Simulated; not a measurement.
**F on a Ta(100) slab cut from the Fm-3m phase: a line through a two-coordinate scan**

Aim: follow the energy of F on a Ta(100) slab cut from the Fm-3m phase (3 atoms of substrate and one adsorbate in a 1 × 1 cell) along one coordinate, height of F4 above the plane of Ta3, with the other held at position of F4 along the diagonal of the surface cell, from above Ta3 = 1.58 Å.

Computed with an electronic-structure code (DFT PBE, scalar-relativistic, plane waves, PAW, unless a step's input says otherwise).

3 further runs of the same task are left out: 3 set aside as unsound or not needed. Runs told in other sessions of the task aren't counted.

### Step 1. The starting structure

It takes space group Cm (No. 8, monoclinic). The conventional cell has a = 4.223 Å, b = 4.223 Å, c = 21.175 Å, α = 90.00°, β = 90.00°, γ = 90.00°. Ta (site symmetry m) is surrounded by 8 Ta at 2.97 to 2.99 Å. Ta (site symmetry m) has 12 Ta at 2.97 to 2.99 Å in its first shell of neighbours. Ta (site symmetry m) is surrounded by 1 F at 2.12 Å. F (site symmetry m) is surrounded by 1 Ta at 2.12 Å.

Structure file:

```cif
data_structure
_symmetry_space_group_name_H-M 'P 1'
_symmetry_Int_Tables_number 1
_cell_length_a 2.9862
_cell_length_b 2.9862
_cell_length_c 21.1754
_cell_angle_alpha 90.000
_cell_angle_beta 90.000
_cell_angle_gamma 90.000
_cell_volume 188.83
loop_
_atom_site_label
_atom_site_type_symbol
_atom_site_fract_x
_atom_site_fract_y
_atom_site_fract_z
_atom_site_occupancy
Ta1 Ta 0.50000 0.50000 0.18890 1
Ta2 Ta 0.00000 0.00000 0.28750 1
Ta3 Ta 0.50000 0.50000 0.38608 1
F1 F 0.87500 0.87500 0.45267 1
```

This is the geometry of the first run shown, built on a cell relaxed beforehand with the same method.

### Step 2. The scan

Atoms count from 1 in the order of the input.

F is moved along a line over the surface and along the normal, above a rigid substrate.

First coordinate, position of F4 along the diagonal of the surface cell, from above Ta3: 8 values from 0.00 to 3.70 Å, periodic. Second coordinate, height of F4 above the plane of Ta3: 8 values from 0.39 to 4.03 Å.

Nothing else is relaxed. Points are written as (first, second).

### Step 3. Point (1.58 Å, 1.41 Å)

A dipole layer in the vacuum cancels the field that periodic copies would set up if the slab's two faces differ.

input.yaml

```yaml
crystal:
  lattice:
    - [2.9861803524, 0.0, 0.0]
    - [0.0, 2.9861803524, 0.0]
    - [0.0, 0.0, 21.1753827898]
  atoms:
    - { symbol: Ta, position: [0.5, 0.5, 0.1888985923] }
    - { symbol: Ta, position: [0.0, 0.0, 0.2874985452] }
    - { symbol: Ta, position: [0.5, 0.5, 0.3860795751] }
    - { symbol: F, position: [0.875, 0.875, 0.4526663289], spin: 1.0 }
basis:
  ecutwfc: 420
kpoints:
  mp_grid: { grid: [9, 9, 1] }
hamiltonian:
  xc: pbe
  pseudopotentials: { kind: paw, paw: { folder: soft_1 } }
scf:
  occupations: { method: gaussian, width: 0.1 }
output:
  forces: true
  eigenvalues: true
  populations: true
magnetization:
  spin_polarized: true
efield:
  axis: 3
  dipole_correction: true
  ramp_width: 0.04
```

Run with:

```
$ dft run input.yaml --threads 1 --pin off --max-ram 3072MiB --backend cpu --events-out ev --progress --plain --runs-dir out
```

What it wrote, shortened:

```text
Warning: RAYON_NUM_THREADS=1 ignored (pool sized by the plan → 1); use --threads N
[...]
Pseudopotentials: kind: paw
Pseudopotential: Ta, paw, valence charge 13, recommended cutoff 420 eV (normal), <dir>
Pseudopotential: F, paw, valence charge 7, recommended cutoff 420 eV (normal), <dir>
Functional definition: PBE
[...]
Crystal: 4 atoms, lattice volume = 188.827 Å³
Basis set: ecut = 420 eV, 3555 PW (Γ), exchange–correlation on 40×40×288 points (8 copies of the dense FFT grid, shifted against one another)
Bands: 29, of which v1, the nominal top of the filled ones, is band 23 counted from 1 (22 counted from 0)
Symmetry: 2 space group operations
k-points: 25 of 81 (time reversal used)
[...]
Starting moments: Σ|m| = 1 μB on 1 of 4 sites
[...]
SCF iter   1: F=—  HF=-30607.427382 eV  |F-HF|=—  |Δ(HF+E_count)|=         —  Δρ=3.92e-2 (↑2.63e-2 ↓3.92e-2)  dr2=2.25e1  dr2_m=1.08e0  M=0.010 μB ∫|m|=0.136 μB  β_m=0.30  ethr=3.10e-3  p=-0.000 e·Å  D=-7.92e-7 V/Å  ΔV_dip=0.00 eV  dr2_dipole=7.51e-1  V_vac-E_F(+/−)=6.64/6.64 eV  [...]
spin=Collinear: Resta preconditioning applied to the charge; magnetization (m = ρ↑ − ρ↓) channel mixes plain (no charge-response kernel on spin).
[...]
spin=Collinear: LDOS preconditioning applied to the charge; magnetization (m = ρ↑ − ρ↓) channel mixes plain (no charge-response kernel on spin).
density mixer auto → msr1: a metal under ldos (density of states about μ 1.83 of a free-electron gas's, 26 screened modes)
[...]
SCF iter  13: F=-30605.995180 eV  HF=-30605.995180 eV  |F-HF|=1.20e-10  |Δ(HF+E_count)|=  9.68e-10  Δρ=1.68e-7 (↑1.68e-7 ↓1.40e-7)  dr2=6.26e-11  dr2_m=3.15e-11  M=-0.000 μB ∫|m|=0.000 μB  ethr=1.00e-12  p=-0.017 e·Å  D=-1.59e-2 V/Å  ΔV_dip=0.34 eV  dr2_dipole=9.60e-13  [...]
WARN: the starting moments were not kept: the SCF closed with an absolute magnetisation of 1.7e-5 μB, where they sum to 1 μB in size (1 site). That is at most 0.1 of that sum. Measured as dr2_m measures the in/out step, that magnetisation stands 1.9e-11 eV from none, at or under the [...]
SCF converged after 13 iterations
Magnetization: -0.0000 μB (23.0000 up, 23.0000 down)
Absolute magnetization: 0.0000 μB (∫|ρ↑−ρ↓|, with the PAW one-centre terms)
Spin contamination: 0.0000 ħ² per cell (⟨S²⟩ above its minimum at these occupations)
Per-site moments (μB) at R_I (Å): [(8.004597870692933e-7, 1.2249186277814679), (2.193596408744823e-6, 1.2248024163558766), (-3.179706748793456e-6, 0.8746637257510339), (3.780054945150403e-7, 0.8746637257510339)]
Free energy (F): -30605.995180 eV
[...]
E sigma→0 (E₀):  -30605.992020 eV
Entropy (-TS):   -0.006322 eV (-1.580 meV/atom)
Fermi energy:    2.710635 eV
Dipole field:    D = -0.015890 V/Å  (p = -0.016582 e·Å, saw-weighted, corrected)
Work function:   Φ+ = 4.9625 eV   Φ− = 4.6261 eV
Levels:          The Fermi level and band energies are counted from a zero that moves with the ramp; work functions are not
[...]
--- Forces (eV/Å), atoms counted from 1 ---
  atom   1  Ta     0.04718528     0.04718528     0.17051699
  atom   2  Ta    -0.09783536    -0.09783536    -0.62576297
  atom   3  Ta     0.42419697     0.42419697     0.24085427
  atom   4  F     -0.37354694    -0.37354694     0.21438899
[...]
--- Band table (eV; the first three rows and the last of 50) ---
[...]
--- Löwdin populations: 4 sites ---
  site symbol       q [e]    m [muB]
     0     Ta     12.9647     0.0000
     1     Ta     12.7616     0.0000
     2     Ta     12.4292    -0.0000
     3      F      7.4929     0.0000
  spilling = 0.007642 (of n_electrons = 46.000000)
```

Run time: 74 s. Hardware: 1 thread of Intel Xeon at 2.50GHz (Skylake/Cascade Lake), shared host; peak memory 0.52 GiB.

From the log: work function 4.96 eV (top face), 4.63 eV (bottom face); gap on the mesh 0.17 eV, too small against the smearing to count; dipole along +c -0.017 e·Å per cell.

### Step 4. Changing settings: occupations.method fermi_dirac, occupations.width 0.025, ecutwfc left out

Edit input.yaml of step 3 so:

```diff
@@ -10,4 +10,2 @@
     - { symbol: F, position: [0.875, 0.875, 0.4526663289], spin: 1.0 }
-basis:
-  ecutwfc: 420
 kpoints:
@@ -18,3 +16,3 @@
 scf:
-  occupations: { method: gaussian, width: 0.1 }
+  occupations: { method: fermi_dirac, width: 0.025 }
 output:
@@ -22,3 +20,2 @@
   eigenvalues: true
-  populations: true
 magnetization:
```

Run with:

```
$ dft run input.yaml --threads 1 --pin off --max-ram 3072MiB --backend cpu --events-out ev --progress --plain --runs-dir out
```

What it wrote, shortened:

```text
Warning: RAYON_NUM_THREADS=1 ignored (pool sized by the plan → 1); use --threads N
[...]
[... 4 set-up lines as earlier in the session ...]
[...]
Crystal: 4 atoms, lattice volume = 188.827 Å³
Basis set: ecut = 420 eV, 3555 PW (Γ), exchange–correlation on 40×40×288 points (8 copies of the dense FFT grid, shifted against one another)
Bands: 29, of which v1, the nominal top of the filled ones, is band 23 counted from 1 (22 counted from 0)
[... 1 set-up line as earlier in the session ...]
k-points: 25 of 81 (time reversal used)
[...]
Starting moments: Σ|m| = 1 μB on 1 of 4 sites
[...]
SCF iter   1: F=—  HF=-30607.427244 eV  |F-HF|=—  |Δ(HF+E_count)|=         —  Δρ=3.92e-2 (↑2.63e-2 ↓3.92e-2)  dr2=2.25e1  dr2_m=1.08e0  M=0.012 μB ∫|m|=0.135 μB  β_m=0.30  ethr=3.10e-3  p=-0.000 e·Å  D=-7.92e-7 V/Å  ΔV_dip=0.00 eV  dr2_dipole=7.42e-1  V_vac-E_F(+/−)=6.66/6.66 eV  [...]
WARN: the starting moments were not kept: the SCF closed with an absolute magnetisation of 9.5e-6 μB, where they sum to 1 μB in size (1 site). That is at most 0.1 of that sum. Measured as dr2_m measures the in/out step, that magnetisation stands 5.3e-12 eV from none, at or under the [...]
SCF converged after 12 iterations
Magnetization: -0.0000 μB (23.0000 up, 23.0000 down)
Absolute magnetization: 0.0000 μB (∫|ρ↑−ρ↓|, with the PAW one-centre terms)
Spin contamination: 0.0000 ħ² per cell (⟨S²⟩ above its minimum at these occupations)
Per-site moments (μB) at R_I (Å): [(-3.1145568766159076e-8, 1.2249186277814679), (1.5484637165599474e-6, 1.2248024163558766), (-1.5161356649556496e-6, 0.8746637257510339), (1.3748874985015213e-7, 0.8746637257510339)]
Free energy (F): -30605.994018 eV
[...]
E sigma→0 (E₀):  -30605.993345 eV
Entropy (-TS):   -0.001346 eV (-0.336 meV/atom)
Fermi energy:    2.707281 eV
Dipole field:    D = -0.015797 V/Å  (p = -0.016484 e·Å, saw-weighted, corrected)
Work function:   Φ+ = 4.9649 eV   Φ− = 4.6304 eV
Levels:          The Fermi level and band energies are counted from a zero that moves with the ramp; work functions are not
[...]
--- Forces (eV/Å), atoms counted from 1 ---
  atom   1  Ta     0.05097977     0.05097977     0.17008424
  atom   2  Ta    -0.09356763    -0.09356763    -0.62370619
  atom   3  Ta     0.41638909     0.41638909     0.24134950
  atom   4  F     -0.37380059    -0.37380059     0.21225980
[...]
--- Band table (eV; the first three rows and the last of 50) ---
[...]
```

It took 57 s on 1 thread of Intel Xeon at 2.50GHz (Skylake/Cascade Lake), shared host; peak memory 0.52 GiB.

| run | ending | energy change | gap (eV) | force (eV/Å) | cycles | time |
| --- | --- | --- | --- | --- | --- | --- |
| step 3 | converged | 0 | 0.17 | 0.65 | 13 | 74 s |
| variant | converged | -0.3 meV/atom (σ→0) | 0.17 | 0.64 | 12 | 57 s |

Changing the smearing hardly moves the energy: -0.3 meV/atom. Cost: 12 SCF cycles against 13.

[end of part 1 of 2]
